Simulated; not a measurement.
# VClO: properties at the relaxed cell, part 2 of 4

The task, for VClO: repeat the electronic structure at other levels of theory.

DFT PBE+D3(BJ), scalar-relativistic, plane waves, PAW. Earlier steps stand in the parts before. Steps at another level of theory say so in their titles or inputs.

### 3 Level of theory: PBE+U+D3(BJ)

input.yaml, as its differences from that of step 2:

```diff
@@ -13,3 +13,3 @@
 basis:
-  ecutwfc: 500
+  ecutwfc: 420
 kpoints:
@@ -24,3 +24,5 @@
 hamiltonian:
-  xc: r2scan
+  xc: pbe
+  dispersion: d3bj
+  hubbard: { sites: [{ species: V, l: d, u_eff: 3.25 }] }
 scf:
```

Started as:

```
> dft run input.yaml --threads 2 --pin off --max-ram 5120MiB --backend cpu --events-out ev --progress --plain --runs-dir out
```

Output:

```text
Warning: RAYON_NUM_THREADS=2 ignored (pool sized by the plan → 2); use --threads N
V: projections on atomic orbitals take those of the free atom [Ne] 3s2 3p6 3d3 4s2, of charge +0.00 (hamiltonian.pseudopotentials.projection_atoms); the dataset's partial waves leave at most 5.8e-7 of an orbital's norm unspanned inside its sphere
Cl: projections on atomic orbitals take those of the free atom [Ne] 3s2 3p5, of charge +0.00 (hamiltonian.pseudopotentials.projection_atoms); the dataset's partial waves leave at most 2.1e-7 of an orbital's norm unspanned inside its sphere
O: projections on atomic orbitals take those of the free atom [He] 2s2 2p4, of charge +0.00 (hamiltonian.pseudopotentials.projection_atoms); the dataset's partial waves leave at most 1.9e-8 of an orbital's norm unspanned inside its sphere
scf.n_extra_bands = 15 over 26 filled bands (N_el = 52.0): the run solves 41 bands
[... 2 set-up lines as earlier in the session ...]
Pseudopotential: V, paw, valence charge 13, recommended cutoff 420 eV (normal), V.paw
Pseudopotential: Cl, paw, valence charge 7, recommended cutoff 420 eV (normal), Cl.paw
Pseudopotential: O, paw, valence charge 6, recommended cutoff 420 eV (normal), O.paw
Functional definition: PBE
  parameter kappa = 0.804
  parameter beta = 0.06672455060314922
  exchange = pbe_x(kappa = kappa, mu = beta*pi^2/3)
  correlation = pbe_c(beta = beta)
Crystal: 6 atoms, lattice volume = 96.935 Å³
Basis set: ecut = 420 eV, 1917 PW (Γ), exchange–correlation on 48×54×108 points (8 copies of the dense FFT grid, shifted against one another)
Bands: 41, of which v1, the nominal top of the filled ones, is band 26 counted from 1 (25 counted from 0)
[... 2 set-up lines as earlier in the session ...]
Magnetic group: BNS 59.405 (UNI 503), of the structure as read, at distance tolerance 4.6e-5 Å
k-points: 168 of 720
[... 4 set-up lines as earlier in the session ...]
PAW one-centre angular grid: V, 590 points (default); XC on 64 Gauss nodes
PAW one-centre angular grid: Cl, 110 points (default); XC on 64 Gauss nodes
PAW one-centre angular grid: O, 110 points (default); XC on 64 Gauss nodes
[... 1 set-up line as earlier in the session ...]
Starting moments: Σ|m| = 4 μB on 2 of 6 sites
[... 1 set-up line as earlier in the session ...]
Functional: x = pbe(κ = 0.804, μ = 0.2195149727645171), c = pbe(β = 0.06672455060314922)
SCF iter   1: F=—  HF=-9129.063158 eV  |F-HF|=—  |Δ(HF+E_count)|=         —  Δρ=1.60e-1 (↑1.60e-1 ↓7.29e-2)  dr2=1.42e2  dr2_m=2.01e0  M=4.164 μB ∫|m|=7.172 μB  β_m=1.00  ethr=3.10e-3  ⟨swp⟩=5.9  Hψ=57927  notcnv=0  defer=289
preconditioner: auto → Kerker (q_TF=auto, 2.459 Å⁻¹)  [metal: Δε(μ)=0.006 eV  Ē_g=12.182 eV  σ=0.100 eV  W_gap=0.03  n_scr=22 (ndim 8)  ℏωp=22.6 eV  f_vac=0.051  D(μ)=1.89/eV (n_scr^D=10)]
spin=Collinear: Kerker preconditioning applied to the charge; magnetization (m = ρ↑ − ρ↓) channel mixes plain (no charge-response kernel on spin).
SCF iter   2: F=—  HF=-9121.383098 eV  |F-HF|=—  |Δ(HF+E_count)|=    7.68e0  Δρ=4.19e-2 (↑4.19e-2 ↓2.81e-2)  dr2=8.11e0  dr2_m=5.19e-1  M=4.000 μB ∫|m|=5.419 μB  β_m=0.30  ethr=3.10e-3  ⟨swp⟩=3.0  Hψ=29719  notcnv=0  defer=2828
SCF iter   3: F=—  HF=-9121.359387 eV  |F-HF|=—  |Δ(HF+E_count)|=   2.37e-2  Δρ=3.03e-2 (↑3.03e-2 ↓2.03e-2)  dr2=4.90e0  dr2_m=3.11e-1  M=4.000 μB ∫|m|=5.285 μB  β_m=0.30  ethr=3.10e-3  ⟨swp⟩=2.2  Hψ=19566  notcnv=0  defer=2856
SCF iter   4: F=—  HF=-9121.094464 eV  |F-HF|=—  |Δ(HF+E_count)|=   2.65e-1  Δρ=1.97e-2 (↑1.97e-2 ↓1.73e-2)  dr2=1.52e0  dr2_m=1.95e-1  M=4.000 μB ∫|m|=5.100 μB  β_m=0.30  ethr=3.10e-3  ⟨swp⟩=2.3  Hψ=19967  notcnv=0  defer=2856
SCF iter   5: F=—  HF=-9121.053591 eV  |F-HF|=—  |Δ(HF+E_count)|=   4.09e-2  Δρ=1.97e-2 (↑1.97e-2 ↓1.42e-2)  dr2=4.07e-1  dr2_m=1.99e-1  M=4.000 μB ∫|m|=4.799 μB  β_m=0.30  ethr=2.92e-3  ⟨swp⟩=2.0  Hψ=18549  notcnv=0  defer=2848
SCF iter   6: F=—  HF=-9121.238066 eV  |F-HF|=—  |Δ(HF+E_count)|=   1.84e-1  Δρ=1.70e-2 (↑1.70e-2 ↓1.23e-2)  dr2=1.79e-1  dr2_m=1.45e-1  M=4.000 μB ∫|m|=4.693 μB  β_m=0.30  ethr=7.83e-4  ⟨swp⟩=2.4  Hψ=16803  notcnv=0  defer=2848
SCF iter   7: F=—  HF=-9121.487315 eV  |F-HF|=—  |Δ(HF+E_count)|=   2.49e-1  Δρ=1.27e-2 (↑9.19e-3 ↓1.27e-2)  dr2=7.19e-2  dr2_m=9.30e-2  M=4.000 μB ∫|m|=4.615 μB  β_m=0.30  ethr=3.45e-4  ⟨swp⟩=2.5  Hψ=23186  notcnv=0  defer=2829
Mixer restart at iter 7: flushing history
spin-set hold released at iteration 7 (site moments contracting): the magnetisation degrees of freedom join the quasi-Newton model from the next iteration; the mixer history was flushed
SCF iter   8: F=—  HF=-9121.679910 eV  |F-HF|=—  |Δ(HF+E_count)|=   1.93e-1  Δρ=9.80e-3 (↑9.80e-3 ↓9.00e-3)  dr2=1.39e-2  dr2_m=7.47e-2  M=4.000 μB ∫|m|=4.496 μB  β_m=0.65  ethr=1.38e-4  ⟨swp⟩=1.3  Hψ=13935  notcnv=0  defer=2750
SCF iter   9: F=—  HF=-9121.994222 eV  |F-HF|=—  |Δ(HF+E_count)|=   3.14e-1  Δρ=4.46e-3 (↑3.27e-3 ↓4.46e-3)  dr2=1.08e-2  dr2_m=9.82e-3  M=4.000 μB ∫|m|=4.294 μB  β_m=0.74  ethr=2.68e-5  ⟨swp⟩=2.2  Hψ=22189  notcnv=0  defer=2750
SCF iter  10: F=—  HF=-9122.021098 eV  |F-HF|=—  |Δ(HF+E_count)|=   2.69e-2  Δρ=2.10e-3 (↑2.10e-3 ↓7.88e-4)  dr2=2.78e-3  dr2_m=1.56e-3  M=4.000 μB ∫|m|=4.194 μB  β_m=0.87  ethr=2.08e-5  ⟨swp⟩=2.1  Hψ=23912  notcnv=0  defer=2749
SCF iter  11: F=—  HF=-9122.023070 eV  |F-HF|=—  |Δ(HF+E_count)|=   1.97e-3  Δρ=7.97e-4 (↑5.62e-4 ↓7.97e-4)  dr2=7.38e-4  dr2_m=2.02e-4  M=4.000 μB ∫|m|=4.183 μB  β_m=0.88  ethr=5.34e-6  ⟨swp⟩=2.3  Hψ=18690  notcnv=0  defer=2745
SCF iter  12: F=—  HF=-9122.023771 eV  |F-HF|=—  |Δ(HF+E_count)|=   7.01e-4  Δρ=1.74e-4 (↑1.74e-4 ↓1.11e-4)  dr2=6.83e-5  dr2_m=7.34e-6  M=4.000 μB ∫|m|=4.168 μB  β_m=0.94  ethr=1.42e-6  ⟨swp⟩=2.5  Hψ=19478  notcnv=0  defer=2744
SCF iter  13: F=—  HF=-9122.023857 eV  |F-HF|=—  |Δ(HF+E_count)|=   8.63e-5  Δρ=3.85e-5 (↑3.81e-5 ↓3.85e-5)  dr2=1.11e-5  dr2_m=4.53e-7  M=4.000 μB ∫|m|=4.164 μB  β_m=0.97  ethr=1.31e-7  ⟨swp⟩=2.2  Hψ=18084  notcnv=0  defer=2744
SCF iter  14: F=—  HF=-9122.023862 eV  |F-HF|=—  |Δ(HF+E_count)|=   5.26e-6  Δρ=2.07e-5 (↑2.07e-5 ↓1.64e-5)  dr2=3.53e-6  dr2_m=8.56e-8  M=4.000 μB ∫|m|=4.165 μB  β_m=0.99  ethr=2.14e-8  ⟨swp⟩=2.0  Hψ=15881  notcnv=0  defer=2744
SCF iter  15: F=—  HF=-9122.023862 eV  |F-HF|=—  |Δ(HF+E_count)|=   6.02e-8  Δρ=1.22e-5 (↑1.22e-5 ↓8.07e-6)  dr2=8.91e-7  dr2_m=1.79e-8  M=4.000 μB ∫|m|=4.165 μB  β_m=0.99  ethr=6.78e-9  ⟨swp⟩=2.1  Hψ=15312  notcnv=0  defer=2744
SCF iter  16: F=—  HF=-9122.023862 eV  |F-HF|=—  |Δ(HF+E_count)|=   1.59e-8  Δρ=4.18e-6 (↑4.18e-6 ↓2.66e-6)  dr2=2.24e-7  dr2_m=2.46e-9  M=4.000 μB ∫|m|=4.165 μB  β_m=1.00  ethr=1.71e-9  ⟨swp⟩=2.1  Hψ=15517  notcnv=0  defer=2744
SCF iter  17: F=-9122.023862 eV  HF=-9122.023862 eV  |F-HF|=8.05e-9  |Δ(HF+E_count)|=   8.50e-9  Δρ=1.76e-6 (↑1.76e-6 ↓1.39e-6)  dr2=2.21e-8  dr2_m=4.39e-10  M=4.000 μB ∫|m|=4.165 μB  ethr=1.92e-10  ⟨swp⟩=15.3  Hψ=93141  notcnv=0
SCF 1 converged in 17 iterations: F = -9122.023862 eV  dr2 = 2.21e-8
[... 1 set-up line as earlier in the session ...]
k-points: 168 of 720 (time reversal used)
[... 1 set-up line as earlier in the session ...]
Starting moments: Σ|m| = 4 μB on 2 of 6 sites; this step starts from the density that it was given
[... 1 set-up line as earlier in the session ...]
iter 1 solved again at ethr=4.24e-11 eV; its pass at ethr=1.92e-6 eV (dr2=2.21e-8 eV) is discarded
SCF iter   1: F=—  HF=-9122.023862 eV  |F-HF|=—  |Δ(HF+E_count)|=         —  Δρ=1.76e-6 (↑1.76e-6 ↓1.39e-6)  dr2=2.21e-8  dr2_m=4.39e-10  M=4.000 μB ∫|m|=4.165 μB  ethr=4.24e-11  ⟨swp⟩=1.0  Hψ=59823  notcnv=0
preconditioner: auto → Resta (q_TF=auto, 2.459 Å⁻¹)  ε∞=4.2  [insulator: Δε(μ)=1.549 eV  Ē_g=12.627 eV  σ=0.100 eV  W_gap=1.00  n_scr=22 (ndim 8)  ℏωp=22.6 eV  f_vac=0.101  D(μ)=0.00/eV (n_scr^D=0)  ε∞_Penn≈4.2]
spin=Collinear: Resta preconditioning applied to the charge; magnetization (m = ρ↑ − ρ↓) channel mixes plain (no charge-response kernel on spin).
SCF iter   2: F=—  HF=-9122.023864 eV  |F-HF|=—  |Δ(HF+E_count)|=   1.96e-6  Δρ=4.63e-5 (↑4.63e-5 ↓3.73e-5)  dr2=1.24e-5  dr2_m=8.78e-8  M=4.000 μB ∫|m|=4.165 μB  ethr=1.92e-6  ⟨swp⟩=1.0  Hψ=39610  notcnv=0
SCF iter   3: F=—  HF=-9122.023862 eV  |F-HF|=—  |Δ(HF+E_count)|=   2.16e-6  Δρ=7.10e-6 (↑7.10e-6 ↓6.78e-6)  dr2=2.63e-7  dr2_m=8.10e-9  M=4.000 μB ∫|m|=4.165 μB  ethr=2.57e-8  ⟨swp⟩=1.0  Hψ=28896  notcnv=0
SCF iter   4: F=-9122.023862 eV  HF=-9122.023862 eV  |F-HF|=3.86e-10  |Δ(HF+E_count)|=   2.10e-7  Δρ=5.20e-7 (↑5.20e-7 ↓3.72e-7)  dr2=5.42e-10  dr2_m=1.46e-11  M=4.000 μB ∫|m|=4.165 μB  ethr=1.92e-10  ⟨swp⟩=1.0  Hψ=28896  notcnv=0
an SCF along what the orbitals of the run's state read of its open shells (or to have them read: on a GPU, or by another smearing), with 4 of the crystal's symmetry operations given up, reached no lower state that the run goes on to. This is no proof of a minimum
k-points: 228 of 720
iter 1 solved again at ethr=4.24e-11 eV; its pass at ethr=1.92e-6 eV (dr2=2.21e-8 eV) is discarded
SCF iter   1: F=—  HF=-9122.023862 eV  |F-HF|=—  |Δ(HF+E_count)|=         —  Δρ=1.76e-6 (↑1.76e-6 ↓1.39e-6)  dr2=2.21e-8  dr2_m=4.39e-10  M=4.000 μB ∫|m|=4.165 μB  ethr=4.24e-11  ⟨swp⟩=1.0  Hψ=81150  notcnv=0
spin=Collinear: Resta preconditioning applied to the charge; magnetization (m = ρ↑ − ρ↓) channel mixes plain (no charge-response kernel on spin).
SCF iter   2: F=—  HF=-9122.023863 eV  |F-HF|=—  |Δ(HF+E_count)|=   8.77e-7  Δρ=3.03e-5 (↑3.03e-5 ↓2.56e-5)  dr2=4.91e-6  dr2_m=6.28e-8  M=4.000 μB ∫|m|=4.165 μB  ethr=1.92e-6  ⟨swp⟩=1.0  Hψ=53766  notcnv=0
SCF iter   3: F=—  HF=-9122.023862 eV  |F-HF|=—  |Δ(HF+E_count)|=   1.10e-6  Δρ=6.32e-6 (↑6.32e-6 ↓5.23e-6)  dr2=6.68e-8  dr2_m=8.52e-9  M=4.000 μB ∫|m|=4.165 μB  ethr=1.92e-10  ⟨swp⟩=1.8  Hψ=40357  notcnv=0
SCF iter   4: F=-9122.023862 eV  HF=-9122.023862 eV  |F-HF|=6.00e-10  |Δ(HF+E_count)|=   2.21e-7  Δρ=4.02e-7 (↑4.02e-7 ↓3.09e-7)  dr2=7.69e-10  dr2_m=1.12e-11  M=4.000 μB ∫|m|=4.165 μB  ethr=1.92e-10  ⟨swp⟩=1.0  Hψ=39216  notcnv=0
an SCF along what the orbitals of the run's state read of its open shells (or to have them read: on a GPU, or by another smearing), with 4 of the crystal's symmetry operations given up (228 k-points in place of 168), reached no lower state that the run goes on to. This is no proof of a minimum
NSCF: frozen V_eff on 172 k-points
NSCF: frozen V_eff on 400 k-points
SCF converged after 17 iterations
Magnetization: 4.0000 μB (28.0000 up, 24.0000 down)
Absolute magnetization: 4.1662 μB (∫|ρ↑−ρ↓|, with the PAW one-centre terms)
Spin contamination: 0.0223 ħ² per cell (⟨S²⟩ above its minimum at these occupations)
Per-site moments (μB) at R_I (Å): [(1.5159262029270366, 0.801366483214911), (1.5159262029270366, 0.8013664832149109), (-0.009270477288507122, 0.9701038771383516), (-0.009270477288507242, 0.9701038771383518), (-0.009102088803457331, 0.8013664832149109), (-0.009102088803457394, 0.801366483214911)]
Free energy (F): -9122.023862 eV
Harris-Foulkes:  -9122.023862 eV  (|F-HF|=8.05e-9)
Internal energy: -9122.023862 eV  (E = F + TS)
E sigma→0 (E₀):  -9122.023862 eV
Fermi energy:    7.498817 eV
--- Per-component energies (eV) ---
  E_band       = -585.415661
  E_kinetic    = 1343.854336
  E_local      = -6283.120426  (includes V_loc(G=0)·N_el)
  E_nonlocal   = 64.038543
  E_hartree    = 2757.414443
  E_xc         = -621.786430
  E_vxc        = -761.693162  (∫ρ·V_xc dr)
  E_hubbard    = 3.491758  (on-site DFT+U / exact-exchange correction)
  E_vhub       = -3.757850  (the Hubbard potential's part of the band-sum identity)
  E_paw        = -3860.962860  (= ΣΔE_a)
  E_vpaw       = -459.563713  (= ΣTr[D̂ρ^β])
  E_aug_tail   = 0.005736  (compensation charges beyond the density's cutoff)
  E_ewald      = -2523.497408
  E_disp       = -1.461553  (pairwise vdW)
  E_smearing   = -0.000000  (= −TS)
  E_closure    = 0.000000  (closes the sum)
  Σ components = -9122.023862   (vs F -9122.023862, Δ=0.00e0)
--- Forces (eV/Å), atoms counted from 1 ---
  atom   1  V      0.00000000     0.00000000     0.08640031
  atom   2  V     -0.00000000     0.00000000    -0.08640031
  atom   3  Cl    -0.00000000     0.00000000     0.44915755
  atom   4  Cl     0.00000000     0.00000000    -0.44915755
  atom   5  O     -0.00000000     0.00000000     0.27427802
  atom   6  O      0.00000000     0.00000000    -0.27427802
  max |Σ_I F_I| component: 0.00e0 eV/Å
--- Stress (GPa, compression-positive) ---
        3.320258       0.000000      -0.000000
        0.000000       5.512856       0.000000
       -0.000000       0.000000       3.867419
  P = ⅓ Tr σ = 4.2335 GPa (42.335 kbar)
--- Band table (eV; the first three rows and the last of 336) ---
  k-point 0 ↑: bands = ["-58.3619", "-58.3392", "-32.3518", "-32.3100", "-32.2647", "-32.2308", "-31.9885", "-31.9312", "-12.2374", "-10.9534", "-8.2821", "-8.0950", "0.7212", "1.1866", "1.7950", "1.9610", "3.3665", "3.5365", "4.1506", "4.3014", "4.3516", "4.5493", "4.5980", "4.6911", "4.9285", "5.0832", "5.3628", "5.9052", "9.3034", "9.5500", "9.8586", "10.2196", "10.2372", "10.5438", "12.1039", "13.6955", "15.3610", "15.5387", "16.7657", "17.7893", "17.9360"]
  k-point 1 ↑: bands = ["-58.3619", "-58.3392", "-32.3518", "-32.3100", "-32.2647", "-32.2308", "-31.9885", "-31.9312", "-12.2371", "-10.9534", "-8.3055", "-8.0702", "0.6698", "1.1867", "1.8741", "1.9617", "3.4083", "3.5162", "4.1917", "4.2819", "4.3716", "4.4670", "4.5493", "4.6914", "4.9638", "5.0593", "5.3628", "5.9060", "9.2842", "9.5696", "9.8387", "10.1607", "10.3018", "10.5879", "12.2336", "13.6605", "15.1570", "15.5685", "16.6272", "17.7948", "18.0899"]
  k-point 2 ↑: bands = ["-58.3619", "-58.3391", "-32.3517", "-32.3100", "-32.2647", "-32.2308", "-31.9885", "-31.9312", "-12.2364", "-10.9534", "-8.3416", "-8.0314", "0.5821", "1.1867", "1.9630", "2.0169", "3.4803", "3.5423", "4.1889", "4.2581", "4.2747", "4.3963", "4.5494", "4.6921", "5.0008", "5.0058", "5.3627", "5.9075", "9.2520", "9.6025", "9.8105", "10.1153", "10.3589", "10.6570", "12.5954", "13.4909", "14.8454", "15.5178", "16.5311", "17.6086", "18.1138"]
  k-point 167 ↓: bands = ["-56.4412", "-56.4412", "-30.7132", "-30.7132", "-30.5409", "-30.5409", "-29.7577", "-29.7577", "-11.0346", "-11.0346", "-7.6722", "-7.6722", "0.7078", "0.7078", "2.4529", "2.4529", "3.0689", "3.0689", "3.0986", "3.0986", "3.7971", "3.7971", "4.3552", "4.3552", "9.4464", "9.4464", "10.9701", "10.9701", "11.1932", "11.1932", "11.4336", "11.4336", "11.8857", "11.8857", "14.4766", "14.4766", "15.8220", "15.8220", "17.4537", "17.4537", "18.1130"]
Occupation matrices written to <dir>
--- Löwdin populations: 6 sites ---
  site symbol       q [e]    m [muB]
     0      V     11.7155     2.0120
     1      V     11.7155     2.0120
     2     Cl      7.3537    -0.0137
     3     Cl      7.3537    -0.0137
     4      O      6.8222    -0.0144
     5      O      6.8222    -0.0144
  spilling = 0.004176 (of n_electrons = 52.000000)
--- Bader charges: 6 sites ---
  site symbol  charge [e]  shift [e]    m [muB]
     0      V      1.8662     0.0003     1.8825
     1      V      1.8663     0.0003     1.8825
     2     Cl     -0.6135     0.0006     0.0446
     3     Cl     -0.6135     0.0006     0.0446
     4      O     -1.2528     0.0003     0.0729
     5      O     -1.2528     0.0003     0.0729
  estimated error of the sums over rays = 3.4e-4 e
```

Wall time 8.4 min (2 threads of Arm Neoverse V1, shared host); peak memory 3.9 GiB.

Site by site:

```tsv
atom	moment in the atom's sphere (μB)	Löwdin electrons	Bader charge (e)	Bader volume (Å³)
V1	1.52	11.72	+1.87	8.6
V2	1.52	11.72	+1.87	8.6
Cl3	-0.01	7.35	-0.61	27.9
Cl4	-0.01	7.35	-0.61	27.9
O5	-0.01	6.82	-1.25	12.0
O6	-0.01	6.82	-1.25	12.0
```

The Löwdin counts miss 0.22 of the 52 electrons, which the atomic orbitals do not span, so they are no charges.

bands.tsv at the labelled points (eV, zero at the valence-band top; the bands nearest the gap):

```tsv
point	band 25 up	band 26 up	band 27 up	band 28 up	band 29 up	band 30 up	band 25 dn	band 26 dn
Γ	-1.80	-1.65	-1.37	-0.83	2.57	2.82	3.21	3.40
X	-0.83	-0.83	-0.54	-0.54	2.26	2.26	3.33	3.33
S	-1.02	-1.02	0.00	0.00	1.60	1.60	2.73	2.73
Y	-1.49	-1.49	-0.26	-0.26	2.15	2.15	3.03	3.03
Γ	-1.80	-1.65	-1.37	-0.83	2.57	2.82	3.21	3.40
Z	-1.75	-1.72	-1.37	-0.82	2.51	2.89	3.32	3.40
U	-0.86	-0.86	-0.54	-0.54	2.26	2.26	3.35	3.35
R	-1.03	-1.03	-0.06	-0.06	1.59	1.59	2.72	2.72
T	-1.46	-1.46	-0.26	-0.26	2.08	2.08	3.00	3.00
Z	-1.75	-1.72	-1.37	-0.82	2.51	2.89	3.32	3.40
X	-0.83	-0.83	-0.54	-0.54	2.26	2.26	3.33	3.33
U	-0.86	-0.86	-0.54	-0.54	2.26	2.26	3.35	3.35
Y	-1.49	-1.49	-0.26	-0.26	2.15	2.15	3.03	3.03
T	-1.46	-1.46	-0.26	-0.26	2.08	2.08	3.00	3.00
S	-1.02	-1.02	0.00	0.00	1.60	1.60	2.73	2.73
R	-1.03	-1.03	-0.06	-0.06	1.59	1.59	2.72	2.72
```

Highest filled and lowest empty level along the path:

```
distance (1/Å)  highest filled (eV)  lowest empty (eV)
          0.00                -0.83               2.57
          0.27                -0.53               2.51
          0.54                -0.40               2.36
          0.81                -0.58               2.25
          1.06                -0.55               2.11
          1.30                -0.48               1.66
          1.54                -0.17               1.57
          1.78                 0.00               1.60
          2.05                -0.08               1.70
          2.32                -0.23               1.93
          2.59                -0.26               2.12
          2.85                -0.24               2.08
          3.09                -0.52               1.97
          3.33                -0.79               2.21
          3.57                -0.83               2.57
          3.68                -0.82               2.56
          3.80                -0.82               2.53
          3.91                -0.82               2.51
          4.11                -0.70               2.50
          4.38                -0.40               2.42
          4.65                -0.55               2.30
          4.92                -0.54               2.26
          5.16                -0.57               1.85
          5.40                -0.39               1.56
          5.64                -0.10               1.58
          5.89                -0.06               1.63
          6.16                -0.08               1.85
          6.43                -0.20               2.04
          6.70                -0.26               2.08
          6.94                -0.34               1.90
          7.18                -0.77               1.95
          7.42                -0.80               2.37
          7.57                -0.54               2.26
          7.69                -0.54               2.26
          7.80                -0.54               2.26
          7.92                -0.54               2.26
          8.00                -0.26               2.15
          8.12                -0.26               2.13
          8.23                -0.26               2.10
          8.35                -0.26               2.08
          8.43                -0.01               1.60
          8.55                -0.03               1.60
          8.66                -0.05               1.59
```

States per cell in windows of 1 eV, from dos.tsv and pdos.tsv (zero at the valence-band top):

```csv
from,to,total,V 3d,Cl 3p,O 2p
-6,-5,3.03,0.62,0.23,2.01
-5,-4,6.12,1.17,1.96,2.77
-4,-3,5.14,0.78,2.60,1.60
-3,-2,7.79,0.86,4.63,2.15
-2,-1,2.19,0.87,0.92,0.37
-1,0,2.81,1.76,0.45,0.55
0,1,0.01,0.01,0.00,0.00
1,2,1.05,0.95,0.04,0.04
2,3,2.03,1.77,0.07,0.10
3,4,6.02,4.85,0.40,0.44
4,5,5.55,4.45,0.25,0.57
5,6,1.40,0.96,0.06,0.26
6,7,0.33,0.01,0.01,0.01
```

A further 25 or so states lie below the table's range.

Density in a lattice plane of the grid's cell (edges 3.32 and 7.79 Å, at 0.000 of the third edge), which holds V and Cl and O.

Values in e/Å³, 12 rows by 6 columns:
```
 0.32  0.31  3.39 12.03  3.39  0.31
 0.28  0.30  2.35  8.90  2.35  0.30
 1.60  1.11  0.40  0.39  0.40  1.11
-0.26  1.69  0.40  0.11  0.40  1.69
 1.51  0.82  0.16  0.04  0.16  0.82
 0.15  0.09  0.03  0.02  0.03  0.09
 0.01  0.01  0.02  0.02  0.02  0.01
 0.01  0.01  0.03  0.04  0.03  0.01
 0.04  0.03  0.03  0.03  0.03  0.03
 0.49  0.23  0.06  0.03  0.06  0.23
 6.23  1.85  0.20  0.07  0.20  1.85
 4.58  1.50  0.37  0.58  0.37  1.50
```
Columns run along the first of these edges and rows up along the second, over one cell in 6 and 12 even steps from the bottom left corner. Atoms in the plane (fractional): V at (0.50, 0.88), Cl at (0.00, 0.67), O at (0.00, 0.05).

ELF in the same plane.

Values, 12 rows by 6 columns:
```
0.36 0.13 0.54 0.75 0.54 0.13
0.39 0.18 0.42 0.78 0.42 0.18
0.79 0.85 0.34 0.25 0.34 0.85
0.19 0.80 0.68 0.09 0.68 0.80
0.89 0.86 0.51 0.03 0.51 0.86
0.66 0.44 0.06 0.01 0.06 0.44
0.02 0.01 0.01 0.01 0.01 0.01
0.00 0.01 0.02 0.02 0.02 0.01
0.08 0.03 0.01 0.02 0.01 0.03
0.73 0.51 0.07 0.01 0.07 0.51
0.52 0.80 0.33 0.06 0.33 0.80
0.71 0.84 0.15 0.45 0.15 0.84
```
Columns run along the first of these edges and rows up along the second, over one cell in 6 and 12 even steps from the bottom left corner. Atoms in the plane (fractional): V at (0.50, 0.88), Cl at (0.00, 0.67), O at (0.00, 0.05).

Both are smooth fields of the valence electrons: close to the nuclei they are not physical.

Spin density (up less down) in a lattice plane of the grid's cell (edges 3.32 and 7.79 Å, at 0.000 of the third edge), which holds V and Cl and O.

Values in e/Å³, 12 rows by 6 columns:
```
 0.00  0.05  0.41  1.75  0.41  0.05
 0.01  0.04  0.18  1.42  0.18  0.04
-0.03  0.00  0.04  0.17  0.04  0.00
 0.00 -0.01  0.00  0.01  0.00 -0.01
 0.00  0.00  0.00  0.00  0.00  0.00
 0.00  0.00  0.00  0.00  0.00  0.00
 0.00  0.00  0.00  0.00  0.00  0.00
 0.00  0.00  0.00  0.00  0.00  0.00
 0.00  0.00  0.00  0.00  0.00  0.00
 0.00  0.00  0.00  0.00  0.00  0.00
 0.00  0.00  0.01  0.02  0.01  0.00
-0.04  0.02  0.06  0.27  0.06  0.02
```
Columns run along the first of these edges and rows up along the second, over one cell in 6 and 12 even steps from the bottom left corner. Atoms in the plane (fractional): V at (0.50, 0.88), Cl at (0.00, 0.67), O at (0.00, 0.05).

Outside the cores ELF peaks at 0.90 beside Cl, off the lines to its neighbours, 0.7 Å from Cl; 0.87 in the shell around Cl, 0.8 Å from Cl; 0.85 in the shell around O, 0.6 Å from O.

(Part 2 of 4 ends here.)
